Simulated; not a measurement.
# Ba3PbO: energies, forces and stress near the listed structure

Aim: see how energy, forces, stress and gap of Ba3PbO answer to further strains and shifts, swapped elements. Nothing is relaxed unless a step says so.

Computed with an electronic-structure code (DFT PBE, scalar-relativistic, plane waves, PAW, unless a step's input says otherwise).

2 further runs of the same task are left out: 1 that didn't finish, 1 set aside as unsound or not needed.

## Step 1: The system as given

It takes space group Pm-3m (No. 221, cubic). Conventional cell: a = 5.459 Å, b = 5.459 Å, c = 5.459 Å, α = 90.00°, β = 90.00°, γ = 90.00°. Ba (site symmetry 4/mmm) has 2 O at 2.73 Å as nearest neighbours. Pb (site symmetry m-3m) is surrounded by 12 Ba at 3.86 Å. Around O (site symmetry m-3m) lie 6 Ba at 2.73 Å.

As a file:

```xyz
5
Lattice="5.4590 0.0000 0.0000 0.0000 5.4590 0.0000 0.0000 0.0000 5.4590" Properties=species:S:1:pos:R:3 pbc="T T T"
Ba    0.0000    2.7295    2.7295
Ba    2.7295    0.0000    2.7295
Ba    2.7295    2.7295    0.0000
Pb    0.0000    0.0000    0.0000
O     2.7295    2.7295    2.7295
```

The structure comes from the Crystallography Open Database.

## Step 2: Substitution of an element, cell strained: Ba → Mg, first probe

What differs from the listed cell: Mg takes all sites of Ba, and lengths are scaled by 0.845 as a first guess of the size; strain xx, yy, zz, yz, xz, xy = -3.6, -3.6, -3.6, +0.0, +0.0, +0.0 %.

Contents of input.yaml:

```yaml
crystal:
  lattice:
    - [4.4437210134, 0.0, 0.0]
    - [0.0, 4.4437210134, 0.0]
    - [0.0, 0.0, 4.4437210134]
  atoms:
    - { symbol: Mg, position: [0.0, 0.5, 0.5] }
    - { symbol: Mg, position: [0.5, 0.0, 0.5] }
    - { symbol: Mg, position: [0.5, 0.5, 0.0] }
    - { symbol: Pb, position: [0.0, 0.0, 0.0] }
    - { symbol: O, position: [0.5, 0.5, 0.5] }
basis:
  ecutwfc: 420
kpoints:
  mp_grid: { grid: [4, 4, 4] }
hamiltonian:
  xc: pbe
scf:
  occupations: { method: gaussian, width: 0.1 }
output:
  forces: true
  stress: true
  eigenvalues: true
```

Command:

```console
$ dft run input.yaml --threads 1 --pin off --max-ram 1331MiB --backend cpu --events-out ev --progress --plain --runs-dir out
```

Standard output (excerpt; [...] marks lines left out):

```text
Warning: RAYON_NUM_THREADS=1 ignored (pool sized by the plan → 1); use --threads N
[...]
Pseudopotentials: kind: paw
Pseudopotential: Mg, paw, valence charge 10, recommended cutoff 420 eV (normal), Mg.paw
Pseudopotential: Pb, paw, valence charge 14, recommended cutoff 420 eV (normal), Pb.paw
Pseudopotential: O, paw, valence charge 6, recommended cutoff 420 eV (normal), O.paw
Functional definition: PBE
[...]
Crystal: 5 atoms, lattice volume = 87.749 Å³
Basis set: ecut = 420 eV, 1743 PW (Γ), exchange–correlation on 60×60×60 points (8 copies of the dense FFT grid, shifted against one another)
Bands: 30, of which v1, the nominal top of the filled ones, is band 25 counted from 1 (24 counted from 0)
Symmetry: 48 space group operations
Space group: Pm-3m (ITA 221), of the structure as read, at distance tolerance 4.4e-5 Å
k-points: 10 of 64
[...]
SCF iter   1: F=—  HF=-18247.341175 eV  |F-HF|=—  |Δ(HF+E_count)|=         —  Δρ=4.73e-3  dr2=5.21e-2  ethr=1.77e-3  ⟨swp⟩=8.1  Hψ=1504  notcnv=0
[...]
SCF iter   6: F=-18247.326610 eV  HF=-18247.326610 eV  |F-HF|=1.45e-8  |Δ(HF+E_count)|=   1.45e-7  Δρ=9.93e-6  dr2=6.48e-8  ethr=2.00e-10  ⟨swp⟩=8.1  Hψ=1586  notcnv=0
[...]
SCF converged after 6 iterations
Free energy (F): -18247.326610 eV
[...]
E sigma→0 (E₀):  -18247.325343 eV
Entropy (-TS):   -0.002534 eV (-0.507 meV/atom)
Fermi energy:    9.766877 eV
[...]
--- Forces (eV/Å), atoms counted from 1 ---
  atom   1  Mg     0.00000000     0.00000000    -0.00000000
  atom   2  Mg     0.00000000    -0.00000000    -0.00000000
  atom   3  Mg     0.00000000    -0.00000000    -0.00000000
  atom   4  Pb    -0.00000000     0.00000000     0.00000000
  atom   5  O      0.00000000     0.00000000     0.00000000
[...]
--- Stress (GPa, compression-positive) ---
       -0.798720       0.000000       0.000000
       -0.000000      -0.798720       0.000000
        0.000000       0.000000      -0.798720
  P = ⅓ Tr σ = -0.7987 GPa (-7.987 kbar)
--- Band table (eV; the first three rows and the last of 10) ---
[...]
```

Run time: 6.9 s. Hardware: 1 thread of an x86-64 CPU, shared host; peak memory 0.37 GiB.

## Step 3: One element swapped, cell strained: Ba → Mg

input.yaml, as its differences from that of step 2:

```diff
@@ -14,3 +14,3 @@
 kpoints:
-  mp_grid: { grid: [4, 4, 4] }
+  mp_grid: { grid: [8, 8, 8] }
 hamiltonian:
@@ -18,3 +18,3 @@
 scf:
-  occupations: { method: gaussian, width: 0.1 }
+  occupations: { method: gaussian, width: 0.01 }
 output:
```

Command:

```console
$ dft run input.yaml --threads 1 --pin off --max-ram 1331MiB --backend cpu --events-out ev --progress --plain --runs-dir out
```

Standard output (excerpt; [...] marks lines left out):

```text
Warning: RAYON_NUM_THREADS=1 ignored (pool sized by the plan → 1); use --threads N
[...]
[... 5 set-up lines as earlier in the session ...]
[...]
Crystal: 5 atoms, lattice volume = 87.749 Å³
Basis set: ecut = 420 eV, 1743 PW (Γ), exchange–correlation on 60×60×60 points (8 copies of the dense FFT grid, shifted against one another)
Bands: 30, of which v1, the nominal top of the filled ones, is band 25 counted from 1 (24 counted from 0)
[... 2 set-up lines as earlier in the session ...]
k-points: 35 of 512
[...]
SCF iter   1: F=—  HF=-18247.488354 eV  |F-HF|=—  |Δ(HF+E_count)|=         —  Δρ=3.26e-3  dr2=2.84e-2  ethr=1.77e-3  ⟨swp⟩=8.2  Hψ=5362  notcnv=0
[...]
SCF iter   7: F=-18247.480176 eV  HF=-18247.480176 eV  |F-HF|=2.11e-10  |Δ(HF+E_count)|=   3.24e-8  Δρ=1.83e-6  dr2=2.26e-9  ethr=2.00e-10  ⟨swp⟩=9.7  Hψ=4617  notcnv=0
[...]
SCF converged after 7 iterations
Free energy (F): -18247.480176 eV
[...]
E sigma→0 (E₀):  -18247.480071 eV
Entropy (-TS):   -0.000211 eV (-0.042 meV/atom)
Fermi energy:    9.739915 eV
[...]
--- Forces (eV/Å), atoms counted from 1 ---
  atom   1  Mg     0.00000000     0.00000000     0.00000000
  atom   2  Mg     0.00000000    -0.00000000     0.00000000
  atom   3  Mg     0.00000000     0.00000000     0.00000000
  atom   4  Pb     0.00000000     0.00000000     0.00000000
  atom   5  O      0.00000000    -0.00000000     0.00000000
[...]
--- Stress (GPa, compression-positive) ---
       -0.423984       0.000000       0.000000
        0.000000      -0.423984       0.000000
        0.000000       0.000000      -0.423984
  P = ⅓ Tr σ = -0.4240 GPa (-4.240 kbar)
--- Band table (eV; the first three rows and the last of 35) ---
[...]
```

It took 13 s on 1 thread of an x86-64 CPU, shared host; peak memory 0.42 GiB.

## Step 4: Substitution of an element, cell strained: Ba → Ca, first probe

The change: Ca takes all sites of Ba, and lengths are scaled by 0.918 as a first guess of the size; strain xx, yy, zz, yz, xz, xy = -2.1, -2.1, -2.1, +0.0, +0.0, +0.0 %.

Contents of input.yaml:

```yaml
crystal:
  lattice:
    - [4.9087900781, 0.0, 0.0]
    - [0.0, 4.9087900781, 0.0]
    - [0.0, 0.0, 4.9087900781]
  atoms:
    - { symbol: Ca, position: [0.0, 0.5, 0.5] }
    - { symbol: Ca, position: [0.5, 0.0, 0.5] }
    - { symbol: Ca, position: [0.5, 0.5, 0.0] }
    - { symbol: Pb, position: [0.0, 0.0, 0.0] }
    - { symbol: O, position: [0.5, 0.5, 0.5] }
basis:
  ecutwfc: 420
kpoints:
  mp_grid: { grid: [4, 4, 4] }
hamiltonian:
  xc: pbe
scf:
  occupations: { method: gaussian, width: 0.1 }
output:
  forces: true
  stress: true
  eigenvalues: true
```

Command:

```console
$ dft run input.yaml --threads 1 --pin off --max-ram 1331MiB --backend cpu --events-out ev --progress --plain --runs-dir out
```

Standard output (excerpt; [...] marks lines left out):

```text
Warning: RAYON_NUM_THREADS=1 ignored (pool sized by the plan → 1); use --threads N
[...]
[... 1 set-up line as earlier in the session ...]
Pseudopotential: Ca, paw, valence charge 10, recommended cutoff 420 eV (normal), Ca.paw
[... 3 set-up lines as earlier in the session ...]
[...]
Crystal: 5 atoms, lattice volume = 118.283 Å³
Basis set: ecut = 420 eV, 2325 PW (Γ), exchange–correlation on 72×72×72 points (8 copies of the dense FFT grid, shifted against one another)
Bands: 30, of which v1, the nominal top of the filled ones, is band 25 counted from 1 (24 counted from 0)
[... 1 set-up line as earlier in the session ...]
Space group: Pm-3m (ITA 221), of the structure as read, at distance tolerance 4.9e-5 Å
k-points: 10 of 64
[...]
SCF iter   1: F=—  HF=-17929.664778 eV  |F-HF|=—  |Δ(HF+E_count)|=         —  Δρ=7.08e-4  dr2=1.09e-3  ethr=1.77e-3  ⟨swp⟩=9.3  Hψ=1521  notcnv=0
[...]
SCF iter   7: F=-17929.666582 eV  HF=-17929.666582 eV  |F-HF|=1.04e-8  |Δ(HF+E_count)|=   8.85e-8  Δρ=2.59e-6  dr2=1.46e-8  ethr=2.00e-10  ⟨swp⟩=9.4  Hψ=1334  notcnv=0
[...]
SCF converged after 7 iterations
Free energy (F): -17929.666582 eV
[...]
E sigma→0 (E₀):  -17929.664551 eV
Entropy (-TS):   -0.004063 eV (-0.813 meV/atom)
Fermi energy:    9.378608 eV
[...]
--- Forces (eV/Å), atoms counted from 1 ---
  atom   1  Ca     0.00000000     0.00000000     0.00000000
  atom   2  Ca     0.00000000    -0.00000000     0.00000000
  atom   3  Ca     0.00000000     0.00000000     0.00000000
  atom   4  Pb    -0.00000000     0.00000000     0.00000000
  atom   5  O     -0.00000000     0.00000000     0.00000000
[...]
--- Stress (GPa, compression-positive) ---
       -1.154399       0.000000       0.000000
        0.000000      -1.154399       0.000000
        0.000000       0.000000      -1.154399
  P = ⅓ Tr σ = -1.1544 GPa (-11.544 kbar)
--- Band table (eV; the first three rows and the last of 10) ---
[...]
```

Wall time 6.8 s (1 thread of an x86-64 CPU, shared host); peak memory 0.42 GiB.

## Step 5: Substitution of an element, cell strained: Ba → Ca

input.yaml, as its differences from that of step 4:

```diff
@@ -14,3 +14,3 @@
 kpoints:
-  mp_grid: { grid: [4, 4, 4] }
+  mp_grid: { grid: [8, 8, 8] }
 hamiltonian:
```

Command:

```console
$ dft run input.yaml --threads 1 --pin off --max-ram 1331MiB --backend cpu --events-out ev --progress --plain --runs-dir out
```

Standard output (excerpt; [...] marks lines left out):

```text
Warning: RAYON_NUM_THREADS=1 ignored (pool sized by the plan → 1); use --threads N
[...]
[... 5 set-up lines as earlier in the session ...]
[...]
Crystal: 5 atoms, lattice volume = 118.283 Å³
Basis set: ecut = 420 eV, 2325 PW (Γ), exchange–correlation on 72×72×72 points (8 copies of the dense FFT grid, shifted against one another)
Bands: 30, of which v1, the nominal top of the filled ones, is band 25 counted from 1 (24 counted from 0)
[... 2 set-up lines as earlier in the session ...]
k-points: 35 of 512
[...]
SCF iter   1: F=—  HF=-17929.723102 eV  |F-HF|=—  |Δ(HF+E_count)|=         —  Δρ=1.06e-3  dr2=2.16e-3  ethr=1.77e-3  ⟨swp⟩=8.9  Hψ=5232  notcnv=0
[...]
SCF iter   7: F=-17929.724647 eV  HF=-17929.724647 eV  |F-HF|=1.27e-8  |Δ(HF+E_count)|=   1.30e-7  Δρ=5.07e-6  dr2=3.83e-8  ethr=2.00e-10  ⟨swp⟩=7.9  Hψ=5447  notcnv=0
[...]
SCF converged after 7 iterations
Free energy (F): -17929.724647 eV
[...]
E sigma→0 (E₀):  -17929.724224 eV
Entropy (-TS):   -0.000846 eV (-0.169 meV/atom)
Fermi energy:    9.351816 eV
[...]
--- Forces (eV/Å), atoms counted from 1 ---
  atom   1  Ca     0.00000000     0.00000000    -0.00000000
  atom   2  Ca     0.00000000    -0.00000000     0.00000000
  atom   3  Ca     0.00000000    -0.00000000    -0.00000000
  atom   4  Pb    -0.00000000     0.00000000     0.00000000
  atom   5  O      0.00000000    -0.00000000     0.00000000
[...]
--- Stress (GPa, compression-positive) ---
       -1.068731       0.000000       0.000000
        0.000000      -1.068731      -0.000000
        0.000000       0.000000      -1.068731
  P = ⅓ Tr σ = -1.0687 GPa (-10.687 kbar)
--- Band table (eV; the first three rows and the last of 35) ---
[...]
```

Run time: 28 s. Hardware: 1 thread of an x86-64 CPU, shared host; peak memory 0.45 GiB.

## Step 6: A change within the space group

Against the listed cell: strain xx, yy, zz, yz, xz, xy = -1.9, -1.9, -1.9, +0.0, +0.0, +0.0 %.

Contents of input.yaml:

```yaml
crystal:
  lattice:
    - [5.35516982, 0.0, 0.0]
    - [0.0, 5.35516982, 0.0]
    - [0.0, 0.0, 5.35516982]
  atoms:
    - { symbol: Ba, position: [0.0, 0.5, 0.5] }
    - { symbol: Ba, position: [0.5, 0.0, 0.5] }
    - { symbol: Ba, position: [0.5, 0.5, 0.0] }
    - { symbol: Pb, position: [0.0, 0.0, 0.0] }
    - { symbol: O, position: [0.5, 0.5, 0.5] }
basis:
  ecutwfc: 420
kpoints:
  mp_grid: { grid: [8, 8, 8] }
hamiltonian:
  xc: pbe
scf:
  occupations: { method: gaussian, width: 0.1 }
output:
  forces: true
  stress: true
  eigenvalues: true
  write_density: true
  write_potential: true
  elf: true
  volumetric_format: npy
```

Command:

```console
$ dft run input.yaml --threads 1 --pin off --max-ram 1331MiB --backend cpu --events-out ev --progress --plain --runs-dir out
```

Standard output (excerpt; [...] marks lines left out):

```text
Warning: RAYON_NUM_THREADS=1 ignored (pool sized by the plan → 1); use --threads N
[...]
[... 1 set-up line as earlier in the session ...]
Pseudopotential: Ba, paw, valence charge 10, recommended cutoff 420 eV (normal), Ba.paw
[... 3 set-up lines as earlier in the session ...]
[...]
Crystal: 5 atoms, lattice volume = 153.575 Å³
Basis set: ecut = 420 eV, 2969 PW (Γ), exchange–correlation on 72×72×72 points (8 copies of the dense FFT grid, shifted against one another)
Bands: 30, of which v1, the nominal top of the filled ones, is band 25 counted from 1 (24 counted from 0)
[... 1 set-up line as earlier in the session ...]
Space group: Pm-3m (ITA 221), of the structure as read, at distance tolerance 5.4e-5 Å
k-points: 35 of 512
[...]
SCF iter   1: F=—  HF=-30326.782663 eV  |F-HF|=—  |Δ(HF+E_count)|=         —  Δρ=1.37e-3  dr2=1.26e-2  ethr=1.77e-3  ⟨swp⟩=8.8  Hψ=5993  notcnv=0
[...]
SCF iter   7: F=-30326.779760 eV  HF=-30326.779760 eV  |F-HF|=2.01e-9  |Δ(HF+E_count)|=   7.53e-8  Δρ=1.78e-6  dr2=7.66e-9  ethr=2.00e-10  ⟨swp⟩=13.5  Hψ=8716  notcnv=0
[...]
SCF converged after 7 iterations
Free energy (F): -30326.779760 eV
[...]
E sigma→0 (E₀):  -30326.778245 eV
Entropy (-TS):   -0.003030 eV (-0.606 meV/atom)
Fermi energy:    10.204235 eV
[...]
--- Forces (eV/Å), atoms counted from 1 ---
  atom   1  Ba     0.00000000    -0.00000000     0.00000000
  atom   2  Ba     0.00000000    -0.00000000     0.00000000
  atom   3  Ba     0.00000000     0.00000000    -0.00000000
  atom   4  Pb    -0.00000000    -0.00000000    -0.00000000
  atom   5  O      0.00000000    -0.00000000    -0.00000000
[...]
--- Stress (GPa, compression-positive) ---
        3.803778      -0.000000       0.000000
        0.000000       3.803778       0.000000
       -0.000000       0.000000       3.803778
  P = ⅓ Tr σ = 3.8038 GPa (38.038 kbar)
--- Band table (eV; the first three rows and the last of 35) ---
[...]
```

It took 43 s on 1 thread of an x86-64 CPU, shared host; peak memory 0.5 GiB.

Density in a lattice plane of the grid's cell (edges 5.36 and 5.36 Å, at 0.500 of the third edge), which holds Ba and O.

Values in e/Å³, 12 rows by 12 columns:
```
0.05 0.05 0.05 0.16 0.77 1.36 1.08 1.36 0.77 0.16 0.05 0.05
0.06 0.05 0.05 0.08 0.29 0.77 1.00 0.77 0.29 0.08 0.05 0.05
0.22 0.16 0.08 0.05 0.10 0.21 0.29 0.21 0.10 0.05 0.08 0.16
1.04 0.77 0.29 0.10 0.14 0.34 0.51 0.34 0.14 0.10 0.29 0.77
1.07 1.36 0.77 0.21 0.34 1.66 3.47 1.66 0.34 0.21 0.77 1.36
0.28 1.08 1.00 0.29 0.51 3.47 7.03 3.47 0.51 0.29 1.00 1.08
1.07 1.36 0.77 0.21 0.34 1.66 3.47 1.66 0.34 0.21 0.77 1.36
1.04 0.77 0.29 0.10 0.14 0.34 0.51 0.34 0.14 0.10 0.29 0.77
0.22 0.16 0.08 0.05 0.10 0.21 0.29 0.21 0.10 0.05 0.08 0.16
0.06 0.05 0.05 0.08 0.29 0.77 1.00 0.77 0.29 0.08 0.05 0.05
0.05 0.05 0.05 0.16 0.77 1.36 1.08 1.36 0.77 0.16 0.05 0.05
0.05 0.05 0.06 0.22 1.04 1.07 0.28 1.07 1.04 0.22 0.06 0.05
```
Columns run along the first of these edges and rows up along the second, over one cell in 12 and 12 even steps from the bottom left corner. Atoms in the plane (fractional): Ba at (0.00, 0.50), Ba at (0.50, 0.00), O at (0.50, 0.50).

ELF in the same plane.

Values, 12 rows by 12 columns:
```
0.20 0.15 0.07 0.31 0.85 0.75 0.38 0.75 0.85 0.31 0.07 0.15
0.08 0.07 0.04 0.08 0.52 0.80 0.83 0.80 0.52 0.08 0.04 0.07
0.42 0.31 0.08 0.03 0.08 0.16 0.20 0.16 0.08 0.03 0.08 0.31
0.86 0.85 0.52 0.08 0.24 0.52 0.60 0.52 0.24 0.08 0.52 0.85
0.36 0.75 0.80 0.16 0.52 0.81 0.77 0.81 0.52 0.16 0.80 0.75
0.01 0.38 0.83 0.20 0.60 0.77 0.39 0.77 0.60 0.20 0.83 0.38
0.36 0.75 0.80 0.16 0.52 0.81 0.77 0.81 0.52 0.16 0.80 0.75
0.86 0.85 0.52 0.08 0.24 0.52 0.60 0.52 0.24 0.08 0.52 0.85
0.42 0.31 0.08 0.03 0.08 0.16 0.20 0.16 0.08 0.03 0.08 0.31
0.08 0.07 0.04 0.08 0.52 0.80 0.83 0.80 0.52 0.08 0.04 0.07
0.20 0.15 0.07 0.31 0.85 0.75 0.38 0.75 0.85 0.31 0.07 0.15
0.30 0.20 0.08 0.42 0.86 0.36 0.01 0.36 0.86 0.42 0.08 0.20
```
Columns run along the first of these edges and rows up along the second, over one cell in 12 and 12 even steps from the bottom left corner. Atoms in the plane (fractional): Ba at (0.00, 0.50), Ba at (0.50, 0.00), O at (0.50, 0.50).

Both are smooth fields of the valence electrons: close to the nuclei they are not physical.

The highest ELF values outside the cores: 0.82 in the shell around O, 0.7 Å from O; 0.53 between the atoms, 1.7 Å from Pb.

## Step 7: All points side by side

```
step                                                case  energy (meV/atom)  pressure (GPa)  largest force (eV/Å)  gap on the mesh (eV)
                                listed cell, run earlier                  0             1.2                  0.00                  0.00
   3         one element swapped, cell strained: Ba → Mg                n/a            -0.4                  0.00                  0.00
   5  substitution of an element, cell strained: Ba → Ca                n/a            -1.1                  0.00                  0.00
   6                     a change within the space group              +27.8             3.8                  0.00                  0.00
```

Energies are counted from the listed cell, with the smearing taken to zero. Other atoms or functionals have another zero of energy (n/a). A gap of 0.00 means none on the mesh at this level.

In words: The listed cell carries 1.2 GPa and forces up to 0.00 eV/Å at this level, so it is not this functional's equilibrium. The comparable points lie above the listed cell. Spin-orbit coupling is left out for Pb.
